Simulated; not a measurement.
# C₁₀H₂₂N₂OSiTi: a spread of methods and bases

Aim: run C₁₀H₂₂N₂OSiTi under a spread of inputs, and see what each costs and gives.

The runs use an electronic-structure code, Gaussian basis; the settings change from run to run.

### 1 The relaxed structure

The structure was relaxed beforehand with PBE0-D4 in a triple-zeta def2 set.

37 atoms, charge 0, spin multiplicity 1.

Atoms are counted from 1 here; the program's logs count them from 0.

Bond lengths: C1–O2 1.387 Å, C1–H16 1.097 Å, C1–H17 1.097 Å, C1–H18 1.099 Å, O2–Ti3 1.830 Å, Ti3–N4 1.915 Å, Ti3–N7 1.903 Å, Ti3–C10 2.391 Å, Ti3–C11 2.419 Å, Ti3–C12 2.415 Å, Ti3–C13 2.395 Å, Ti3–C15 2.357 Å, N4–C5 1.438 Å, N4–C6 1.440 Å, C5–H19 1.090 Å, C5–H20 1.103 Å, C5–H21 1.100 Å, C6–H22 1.103 Å and more. Angles: O2–C1–H16 110.2°, O2–C1–H17 110.9°, O2–C1–H18 111.6°, H16–C1–H17 107.7°, H16–C1–H18 108.2°, H17–C1–H18 108.0°, C1–O2–Ti3 138.6°, O2–Ti3–N4 100.2°, O2–Ti3–N7 109.9°, O2–Ti3–C10 126.7°, O2–Ti3–C11 142.5°, O2–Ti3–C12 112.6°, O2–Ti3–C13 85.4°, O2–Ti3–C15 93.2°, N4–Ti3–N7 100.1°, N4–Ti3–C10 88.1°, N4–Ti3–C11 108.0°, N4–Ti3–C12 141.6° and more.

### 2 r2SCANh/cc-pVTZ-DK

This run has multiplicity 3, the search for lower states set to off.

in.yaml

```yaml
crystal:
  periodic: [false, false, false]
  atoms:
    - {symbol: C, position_ang: [-2.610418, -1.389036, -0.118052]}
    - {symbol: O, position_ang: [-1.385761, -1.074050, 0.453008]}
    - {symbol: Ti, position_ang: [0.042638, 0.020725, 0.119670]}
    - {symbol: N, position_ang: [-0.864493, 1.568813, -0.549053]}
    - {symbol: C, position_ang: [-0.362258, 2.471233, -1.549164]}
    - {symbol: C, position_ang: [-1.897024, 2.176378, 0.250120]}
    - {symbol: N, position_ang: [0.939868, -0.548410, -1.459262]}
    - {symbol: C, position_ang: [0.003706, -0.914455, -2.502619]}
    - {symbol: C, position_ang: [2.286522, -0.811294, -1.882595]}
    - {symbol: C, position_ang: [1.147630, 1.443449, 1.691260]}
    - {symbol: C, position_ang: [2.167259, 0.734184, 1.030432]}
    - {symbol: C, position_ang: [2.017885, -0.634311, 1.344070]}
    - {symbol: C, position_ang: [0.904963, -0.789666, 2.201678]}
    - {symbol: Si, position_ang: [0.176330, -2.374390, 2.837011]}
    - {symbol: C, position_ang: [0.368893, 0.510110, 2.402561]}
    - {symbol: H, position_ang: [-3.349256, -1.604180, 0.663336]}
    - {symbol: H, position_ang: [-2.528875, -2.278739, -0.755100]}
    - {symbol: H, position_ang: [-2.993779, -0.563417, -0.734129]}
    - {symbol: H, position_ang: [0.391828, 1.979924, -2.164736]}
    - {symbol: H, position_ang: [0.097199, 3.369253, -1.103448]}
    - {symbol: H, position_ang: [-1.171783, 2.822189, -2.206619]}
    - {symbol: H, position_ang: [-1.533348, 3.058904, 0.802689]}
    - {symbol: H, position_ang: [-2.296314, 1.466455, 0.978435]}
    - {symbol: H, position_ang: [-2.734355, 2.514838, -0.377540]}
    - {symbol: H, position_ang: [0.218769, -0.366153, -3.431687]}
    - {symbol: H, position_ang: [-1.023593, -0.678470, -2.218338]}
    - {symbol: H, position_ang: [0.055648, -1.988144, -2.732102]}
    - {symbol: H, position_ang: [2.437653, -1.878067, -2.107186]}
    - {symbol: H, position_ang: [3.010989, -0.521242, -1.124508]}
    - {symbol: H, position_ang: [2.523903, -0.256515, -2.802842]}
    - {symbol: H, position_ang: [0.974189, 2.508054, 1.636109]}
    - {symbol: H, position_ang: [2.911534, 1.165131, 0.376985]}
    - {symbol: H, position_ang: [2.632394, -1.438732, 0.966493]}
    - {symbol: H, position_ang: [0.967508, -2.868857, 3.999598]}
    - {symbol: H, position_ang: [-1.214678, -2.138446, 3.296746]}
    - {symbol: H, position_ang: [0.207528, -3.429534, 1.792291]}
    - {symbol: H, position_ang: [-0.518922, 0.736464, 2.976501]}
basis:
  gaussian: {orbitals: cc-pVTZ-DK}
magnetization: {spin_polarized: true, initial_magnetization: 2}
hamiltonian: {xc: {name: r2SCANh}}
scf: {lower_state_search: off}
output: {forces: true}
```

Command:

```
> dft run in.yaml --threads 11 --pin off --events-out ev --progress --plain --max-ram 110592MiB --backend cuda --devices 0, --max-vram 75GiB
```

Standard output, cut to the lines that bear on the results:

```text
Functional definition: r2SCANh
  name "r2SCANh"
  cite "Bursch, Neugebauer, Ehlert & Grimme, J. Chem. Phys. 156, 134105 (2022) doi:10.1063/5.0086040"
  cite "Furness, Kaplan, Ning, Perdew & Sun, J. Phys. Chem. Lett. 11, 8208 (2020) doi:10.1021/acs.jpclett.0c02405"
  cite "Furness, Kaplan, Ning, Perdew & Sun, J. Phys. Chem. Lett. 11, 9248 (2020) doi:10.1021/acs.jpclett.0c03077"
  parent r2scan
[...]
4252 factors; their error is unknown
[...]
mean field -46885.75423493 eV, -1723.0196878280 hartree, gradient 5.1e-6 eV, S^2 2.019106; 0 other end points of the search recorded, 0 dependent functions left out
[...]
reference -46885.75426176 eV, -1723.0196888142 hartree; 71, 69 occupied and 729, 731 virtual orbitals, 4252 factors
Total energy: -46885.75426176 eV, -1723.0196888142 hartree
Relativity: scalar
Atom 0 at    -2.610418    -1.389036    -0.118052 Å, force    -0.145366    -0.005894     0.144841 eV/Å
Atom 1 at    -1.385761    -1.074050     0.453008 Å, force    -0.769332    -0.787093    -0.389950 eV/Å
Atom 2 at     0.042638     0.020725     0.119670 Å, force     0.868259    -0.870970     3.473492 eV/Å
Atom 3 at    -0.864493     1.568813    -0.549053 Å, force    -0.559547     2.074423    -0.082971 eV/Å
Atom 4 at    -0.362258     2.471233    -1.549164 Å, force     0.163859     0.142209    -0.148297 eV/Å
Atom 5 at    -1.897024     2.176378     0.250120 Å, force    -0.640376    -0.093081    -0.164856 eV/Å
[...]
Atom 22 at    -2.296314     1.466455     0.978435 Å, force     0.145879     0.025080    -0.111368 eV/Å
Atom 23 at    -2.734355     2.514838    -0.377540 Å, force     0.022700     0.099832     0.042267 eV/Å
Atom 24 at     0.218769    -0.366153    -3.431687 Å, force    -0.041498    -0.029794    -0.029043 eV/Å
Atom 25 at    -1.023593    -0.678470    -2.218338 Å, force     0.055577    -0.024644     0.018529 eV/Å
Atom 26 at     0.055648    -1.988144    -2.732102 Å, force     0.062842     0.059267    -0.037338 eV/Å
Atom 27 at     2.437653    -1.878067    -2.107186 Å, force    -0.036365     0.042038    -0.036247 eV/Å
Atom 28 at     3.010989    -0.521242    -1.124508 Å, force    -0.105707    -0.033075    -0.044679 eV/Å
Atom 29 at     2.523903    -0.256515    -2.802842 Å, force    -0.006352    -0.051057    -0.021540 eV/Å
Atom 30 at     0.974189     2.508054     1.636109 Å, force     0.056215    -0.047956     0.051563 eV/Å
Atom 31 at     2.911534     1.165131     0.376985 Å, force    -0.015402    -0.004845     0.099521 eV/Å
Atom 32 at     2.632394    -1.438732     0.966493 Å, force    -0.023370     0.050607     0.049518 eV/Å
Atom 33 at     0.967508    -2.868857     3.999598 Å, force    -0.005492    -0.019034    -0.003217 eV/Å
Atom 34 at    -1.214678    -2.138446     3.296746 Å, force     0.021729    -0.027468     0.004454 eV/Å
Atom 35 at     0.207528    -3.429534     1.792291 Å, force     0.000169    -0.010178     0.024119 eV/Å
Atom 36 at    -0.518922     0.736464     2.976501 Å, force     0.096414    -0.014306    -0.009564 eV/Å
Dipole moment:    -0.066945     0.542031    -0.763334 e Å
Checks for a lower state left out: stability, starts, cluster_reference, orbital_swaps, neighbouring_geometries, increment
```

It took 9.5 s on 1 × H100 with 11 threads of AMD EPYC 7R13, shared host.

Largest force 3.685 eV/Å, dipole 4.51 D, ⟨S²⟩ 2.019.

### 3 B2PLYP/aug-cc-pVDZ

Options: the search for lower states set to off.

Edit in.yaml of step 2 so:

```diff
@@ -41,5 +41,4 @@
 basis:
-  gaussian: {orbitals: cc-pVTZ-DK}
-magnetization: {spin_polarized: true, initial_magnetization: 2}
-hamiltonian: {xc: {name: r2SCANh}}
+  gaussian: {orbitals: aug-cc-pVDZ}
+hamiltonian: {xc: {name: B2PLYP}}
 scf: {lower_state_search: off}
```

Same command.

Standard output, cut to the lines that bear on the results:

```text
Functional definition: B2PLYP
  name "B2PLYP"
  cite "Grimme, J. Chem. Phys. 124, 034108 (2006) doi:10.1063/1.2148954"
  cite "Becke, Phys. Rev. A 38, 3098 (1988) doi:10.1103/PhysRevA.38.3098"
  cite "Lee, Yang & Parr, Phys. Rev. B 37, 785 (1988) doi:10.1103/PhysRevB.37.785"
[...]
5751 factors; integrals over basis functions are off by at most 6.1e-4 eV
[...]
mean field -46705.39877152 eV, -1716.3917467972 hartree, gradient 7.2e-6 eV, S^2 0.000000; 0 other end points of the search recorded, 0 dependent functions left out
23 core orbitals not correlated: weight in the atoms' cores, before any rotation towards them, 1.000 or more for the frozen orbitals, at most 0.000 for the correlated occupied ones
reference -46705.39917296 eV, -1716.3917615497 hartree; 47, 47 occupied and 513, 513 virtual orbitals, 5751 factors
second order -88.00099829 eV of doubles, -0.00000000 eV of singles
[...]
Atom 28 at     3.010989    -0.521242    -1.124508 Å, force     0.129490     0.048157     0.122896 eV/Å
Atom 29 at     2.523903    -0.256515    -2.802842 Å, force     0.035130     0.099133    -0.165540 eV/Å
Atom 30 at     0.974189     2.508054     1.636109 Å, force    -0.032763     0.239700    -0.009407 eV/Å
Atom 31 at     2.911534     1.165131     0.376985 Å, force     0.165550     0.097376    -0.134797 eV/Å
Atom 32 at     2.632394    -1.438732     0.966493 Å, force     0.141368    -0.175123    -0.075944 eV/Å
Atom 33 at     0.967508    -2.868857     3.999598 Å, force     0.049691    -0.036145     0.075661 eV/Å
Atom 34 at    -1.214678    -2.138446     3.296746 Å, force    -0.091236     0.010859     0.030008 eV/Å
Atom 35 at     0.207528    -3.429534     1.792291 Å, force    -0.002132    -0.067606    -0.066856 eV/Å
Atom 36 at    -0.518922     0.736464     2.976501 Å, force    -0.196606     0.053188     0.126202 eV/Å
Dipole moment:     0.002395     0.247465    -0.403161 e Å
Checks for a lower state left out: starts, cluster_reference, orbital_swaps, neighbouring_geometries, increment
```

It took 14 s on 1 × H100 with 11 threads of AMD EPYC 7R13, shared host; peak host memory 10 GiB.

Largest force 0.552 eV/Å, dipole 2.27 D.

### 4 wB97X/6-31G*

This run has coordinates scaled by 0.92, a point charge of 0.50 e beside it, relativity set to none.

in.yaml

```yaml
crystal:
  periodic: [false, false, false]
  atoms:
    - {symbol: C, position_ang: [-2.401584, -1.277913, -0.108607]}
    - {symbol: O, position_ang: [-1.274900, -0.988126, 0.416767]}
    - {symbol: Ti, position_ang: [0.039227, 0.019067, 0.110096]}
    - {symbol: N, position_ang: [-0.795334, 1.443308, -0.505129]}
    - {symbol: C, position_ang: [-0.333277, 2.273535, -1.425231]}
    - {symbol: C, position_ang: [-1.745262, 2.002268, 0.230110]}
    - {symbol: N, position_ang: [0.864679, -0.504537, -1.342521]}
    - {symbol: C, position_ang: [0.003410, -0.841298, -2.302410]}
    - {symbol: C, position_ang: [2.103600, -0.746391, -1.731987]}
    - {symbol: C, position_ang: [1.055820, 1.327973, 1.555959]}
    - {symbol: C, position_ang: [1.993878, 0.675449, 0.947997]}
    - {symbol: C, position_ang: [1.856454, -0.583566, 1.236545]}
    - {symbol: C, position_ang: [0.832566, -0.726493, 2.025544]}
    - {symbol: Si, position_ang: [0.162223, -2.184439, 2.610050]}
    - {symbol: C, position_ang: [0.339382, 0.469301, 2.210356]}
    - {symbol: H, position_ang: [-3.081315, -1.475845, 0.610270]}
    - {symbol: H, position_ang: [-2.326565, -2.096439, -0.694692]}
    - {symbol: H, position_ang: [-2.754277, -0.518344, -0.675399]}
    - {symbol: H, position_ang: [0.360482, 1.821530, -1.991557]}
    - {symbol: H, position_ang: [0.089423, 3.099712, -1.015172]}
    - {symbol: H, position_ang: [-1.078041, 2.596414, -2.030090]}
    - {symbol: H, position_ang: [-1.410680, 2.814192, 0.738474]}
    - {symbol: H, position_ang: [-2.112609, 1.349138, 0.900160]}
    - {symbol: H, position_ang: [-2.515606, 2.313651, -0.347337]}
    - {symbol: H, position_ang: [0.201268, -0.336860, -3.157152]}
    - {symbol: H, position_ang: [-0.941705, -0.624193, -2.040871]}
    - {symbol: H, position_ang: [0.051196, -1.829092, -2.513534]}
    - {symbol: H, position_ang: [2.242641, -1.727821, -1.938611]}
    - {symbol: H, position_ang: [2.770110, -0.479542, -1.034547]}
    - {symbol: H, position_ang: [2.321991, -0.235994, -2.578615]}
    - {symbol: H, position_ang: [0.896253, 2.307410, 1.505221]}
    - {symbol: H, position_ang: [2.678611, 1.071921, 0.346826]}
    - {symbol: H, position_ang: [2.421802, -1.323634, 0.889173]}
    - {symbol: H, position_ang: [0.890107, -2.639348, 3.679630]}
    - {symbol: H, position_ang: [-1.117504, -1.967370, 3.033006]}
    - {symbol: H, position_ang: [0.190926, -3.155171, 1.648907]}
    - {symbol: H, position_ang: [-0.477408, 0.677547, 2.738381]}
basis:
  gaussian: {orbitals: "6-31G*", point_charges: [{charge: 0.50, position_ang: [6.423, -0.515, -0.951]}]}
hamiltonian: {xc: {name: wB97X}, pseudopotentials: {relativity: none}}
```

Launched as before.

Standard output, cut to the lines that bear on the results:

```text
Functional definition: wB97X
  name "wB97X"
  cite "Chai & Head-Gordon, J. Chem. Phys. 128, 084106 (2008) doi:10.1063/1.2834918"
  cite "Becke, J. Chem. Phys. 107, 8554 (1997) doi:10.1063/1.475007"
[...]
  # The coefficients of nought are those of the uniform gas.
[...]
      + exact_x_lr(omega)
[...]
      + integral(e_c_pw_opposite_spin*poly(b97_u_opposite, 1, cos1, cos2, cos3, cos4))
3788 factors; their error is unknown
758 factors; integrals over basis functions are off by at most 2.8e-6 eV
[...]
mean field -46735.36012560 eV, -1717.4928062508 hartree, gradient 2.0e-5 eV, S^2 0.000000; 0 other end points of the search recorded, 0 dependent functions left out
reference -46735.36006338 eV, -1717.4928039643 hartree; 70, 70 occupied and 224, 224 virtual orbitals, 3788 factors
Total energy: -46735.36006338 eV, -1717.4928039643 hartree
```

It took 2.8 s on 1 × H100 with 11 threads of AMD EPYC 7R13, shared host.

### 5 CCSD(T)/def2-mTZVP

Options: the search for lower states set to full.

in.yaml

```yaml
crystal:
  periodic: [false, false, false]
  atoms:
    - {symbol: C, position_ang: [-2.610418, -1.389036, -0.118052]}
    - {symbol: O, position_ang: [-1.385761, -1.074050, 0.453008]}
    - {symbol: Ti, position_ang: [0.042638, 0.020725, 0.119670]}
    - {symbol: N, position_ang: [-0.864493, 1.568813, -0.549053]}
    - {symbol: C, position_ang: [-0.362258, 2.471233, -1.549164]}
    - {symbol: C, position_ang: [-1.897024, 2.176378, 0.250120]}
    - {symbol: N, position_ang: [0.939868, -0.548410, -1.459262]}
    - {symbol: C, position_ang: [0.003706, -0.914455, -2.502619]}
    - {symbol: C, position_ang: [2.286522, -0.811294, -1.882595]}
    - {symbol: C, position_ang: [1.147630, 1.443449, 1.691260]}
    - {symbol: C, position_ang: [2.167259, 0.734184, 1.030432]}
    - {symbol: C, position_ang: [2.017885, -0.634311, 1.344070]}
    - {symbol: C, position_ang: [0.904963, -0.789666, 2.201678]}
    - {symbol: Si, position_ang: [0.176330, -2.374390, 2.837011]}
    - {symbol: C, position_ang: [0.368893, 0.510110, 2.402561]}
    - {symbol: H, position_ang: [-3.349256, -1.604180, 0.663336]}
    - {symbol: H, position_ang: [-2.528875, -2.278739, -0.755100]}
    - {symbol: H, position_ang: [-2.993779, -0.563417, -0.734129]}
    - {symbol: H, position_ang: [0.391828, 1.979924, -2.164736]}
    - {symbol: H, position_ang: [0.097199, 3.369253, -1.103448]}
    - {symbol: H, position_ang: [-1.171783, 2.822189, -2.206619]}
    - {symbol: H, position_ang: [-1.533348, 3.058904, 0.802689]}
    - {symbol: H, position_ang: [-2.296314, 1.466455, 0.978435]}
    - {symbol: H, position_ang: [-2.734355, 2.514838, -0.377540]}
    - {symbol: H, position_ang: [0.218769, -0.366153, -3.431687]}
    - {symbol: H, position_ang: [-1.023593, -0.678470, -2.218338]}
    - {symbol: H, position_ang: [0.055648, -1.988144, -2.732102]}
    - {symbol: H, position_ang: [2.437653, -1.878067, -2.107186]}
    - {symbol: H, position_ang: [3.010989, -0.521242, -1.124508]}
    - {symbol: H, position_ang: [2.523903, -0.256515, -2.802842]}
    - {symbol: H, position_ang: [0.974189, 2.508054, 1.636109]}
    - {symbol: H, position_ang: [2.911534, 1.165131, 0.376985]}
    - {symbol: H, position_ang: [2.632394, -1.438732, 0.966493]}
    - {symbol: H, position_ang: [0.967508, -2.868857, 3.999598]}
    - {symbol: H, position_ang: [-1.214678, -2.138446, 3.296746]}
    - {symbol: H, position_ang: [0.207528, -3.429534, 1.792291]}
    - {symbol: H, position_ang: [-0.518922, 0.736464, 2.976501]}
basis:
  gaussian: {orbitals: def2-mTZVP}
hamiltonian: {xc: {name: HF}}
correlation: {method: ccsd_t}
scf: {lower_state_search: full}
```

The command is unchanged.

Standard output, cut to the lines that bear on the results:

```text
Functional definition: HF
  name "HF"
  cite "Fock, Z. Phys. 61, 126 (1930) doi:10.1007/BF01340294"
  parent pbe
[...]
3594 factors; integrals over basis functions are off by at most 1.0e-3 eV
[...]
mean field -46606.70550285 eV, -1712.7648360703 hartree, gradient 2.2e-6 eV, S^2 0.000000; 3 other end points of the search recorded, 0 dependent functions left out
23 core orbitals not correlated: weight in the atoms' cores, before any rotation towards them, 1.000 or more for the frozen orbitals, at most 0.000 for the correlated occupied ones
reference -46606.70550285 eV, -1712.7648360703 hartree; 47, 47 occupied and 303, 303 virtual orbitals, 3594 factors
second order -65.13031525 eV of doubles, -0.00000000 eV of singles
cycle   1  -64.06635000 eV  change     1.1e0 eV  update   3.3e-1
[...]
cycle  15  -67.27192042 eV  change   -4.4e-5 eV  update   1.7e-5
perturbative correction -3.34293869 eV, -0.1228507309 hartree
Total energy: -46677.32036197 eV, -1715.3598842782 hartree
```

It took 27 s on 1 × H100 with 11 threads of AMD EPYC 7R13, shared host.

T1 0.020.

### 6 PBE-QIDH/6-31G*

Set apart from the defaults: charge -1, multiplicity 2, the search for lower states set to full.

Edit in.yaml of step 5 so:

```diff
@@ -41,5 +41,6 @@
 basis:
-  gaussian: {orbitals: def2-mTZVP}
-hamiltonian: {xc: {name: HF}}
-correlation: {method: ccsd_t}
+  gaussian: {orbitals: "6-31G*"}
+total_charge: -1
+magnetization: {spin_polarized: true, initial_magnetization: 1}
+hamiltonian: {xc: {name: PBE-QIDH}}
 scf: {lower_state_search: full}
```

Launched as before.

Standard output, cut to the lines that bear on the results:

```text
Functional definition: PBE-QIDH
  name "PBE-QIDH"
  cite "Brémond, Sancho-García, Pérez-Jiménez & Adamo, J. Chem. Phys. 141, 031101 (2014) doi:10.1063/1.4890314"
  cite "Perdew, Burke & Ernzerhof, Phys. Rev. Lett. 77, 3865 (1996) doi:10.1103/PhysRevLett.77.3865"
[...]
3086 factors; integrals over basis functions are off by at most 7.5e-4 eV
[...]
mean field -46684.18988729 eV, -1715.6123346775 hartree, gradient 2.6e-6 eV, S^2 0.755512; 13 other end points of the search recorded, 0 dependent functions left out
23 core orbitals not correlated: weight in the atoms' cores, before any rotation towards them, 1.000 or more for the frozen orbitals, at most 0.000 for the correlated occupied ones
reference -46684.18991076 eV, -1715.6123355399 hartree; 48, 47 occupied and 223, 224 virtual orbitals, 3086 factors
second order -69.11615852 eV of doubles, -0.00000000 eV of singles
Total energy: -46707.22863027 eV, -1716.4589928656 hartree
```

Wall time 13 s (1 × H100 with 11 threads of AMD EPYC 7R13, shared host).

⟨S²⟩ 0.756.

### 7 B3LYP/6-31G

This run has charge -1, multiplicity 2, restricted open-shell orbitals, density fitting with def2-universal-jkfit, D4 dispersion.

Edit in.yaml of step 6 so:

```diff
@@ -41,6 +41,5 @@
 basis:
-  gaussian: {orbitals: "6-31G*"}
+  gaussian: {orbitals: 6-31G, fitting: {mean_field: def2-universal-jkfit}}
 total_charge: -1
-magnetization: {spin_polarized: true, initial_magnetization: 1}
-hamiltonian: {xc: {name: PBE-QIDH}}
-scf: {lower_state_search: full}
+magnetization: {spin_polarized: false, initial_magnetization: 1}
+hamiltonian: {xc: {name: B3LYP}, dispersion: d4}
```

Command:

```
> dft run in.yaml --threads 11 --pin off --events-out ev --progress --plain --max-ram 110592MiB --backend cpu
```

Standard output, cut to the lines that bear on the results:

```text
Functional definition: B3LYP
  name "B3LYP"
  cite "Stephens, Devlin, Chabalowski & Frisch, J. Phys. Chem. 98, 11623 (1994) doi:10.1021/j100096a001"
  cite "Becke, Phys. Rev. A 38, 3098 (1988) doi:10.1103/PhysRevA.38.3098"
  cite "Lee, Yang & Parr, Phys. Rev. B 37, 785 (1988) doi:10.1103/PhysRevB.37.785"
  cite "Vosko, Wilk & Nusair, Can. J. Phys. 58, 1200 (1980) doi:10.1139/p80-159"
[...]
1769 factors; integrals over basis functions are off by at most 7.0e-2 eV
[...]
mean field -46744.65582555 eV, -1717.8344169231 hartree, gradient 2.5e-6 eV, S^2 0.750000; 7 other end points of the search recorded, 0 dependent functions left out
reference -46744.65630768 eV, -1717.8344346412 hartree; 71, 70 occupied and 132, 133 virtual orbitals, 1769 factors
Total energy: -46746.73968099 eV, -1717.9109971982 hartree
```

Run time: 22 s. Hardware: 11 threads of AMD EPYC 7R13, shared host.

(Part 1 of 2 ends here.)
